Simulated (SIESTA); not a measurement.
RuW:

```
W Ru
1.0
     2.76681    0.00000    0.00000
    -1.38340    2.39613    0.00000
     0.00000    0.00000    4.46224
W Ru
1 1
Direct
  0.66667 0.33333 0.00000
  0.00000 0.00000 0.50000
```

The cell comes from a database or a generator and needn't be the stable form of this composition.

- Program: SIESTA 5.4.2
- Task: single point
- Functional: PBEsol
- Potentials or basis: PseudoDojo 0.4 standard (PBEsol files)
- Basis: DZP (energy shift 0.003 Ry; two zetas on semicore shells)
- Grid cutoff: 800 Ry
- Energy shift: 0.003 Ry
- k mesh: 11 × 11 × 6
- Occupations: fermi-dirac, width 0.05 eV
- Spin: no spin polarisation

On this cell: pressure -1.6 GPa; largest force under 0.003 eV/Å; band gap on the k mesh none (metal or under the smearing width).

The same run follows on a disturbed copy (atoms moved at random, drawn with an rms of 0.05 Å):

```xyz
2
Lattice="2.7668 0.0000 0.0000 -1.3834 2.3961 0.0000 0.0000 0.0000 4.4622" Properties=species:S:1:pos:R:3 pbc="T T T"
W     1.3735    0.8156    0.0040
Ru   -0.0290    0.0071    2.2316
```

Question: What does the disturbed cell give?

Answer: The energy (extrapolated to zero smearing) moves by +0.4 meV/atom; pressure -1.6 GPa; largest force 0.078 eV/Å; band gap on the k mesh none (metal or under the smearing width).

Forces on the atoms (eV/Å):
```
W   -0.063 -0.032 -0.028
Ru   0.063  0.035  0.029
```

Stress tensor (GPa, compression positive):
```
-0.37 -0.30  0.01
-0.30 -0.05  0.00
 0.01  0.00 -4.43
```

Caveats: short orbitals over semicore shells can move pressures by several GPa; the basis of atomic orbitals isn't converged, which shifts pressures, moduli and gaps.

Of two timed runs behind this (PBEsol single point; inputs of 2 atoms), the shorter took 83 s of wall time and the longer 86 s, on one thread of Intel Xeon 6975P-C (Granite Rapids). Launch command: `siesta < RuW.fdf > RuW.out 2>&1`. The hosts were shared with other jobs, which can slow a run.
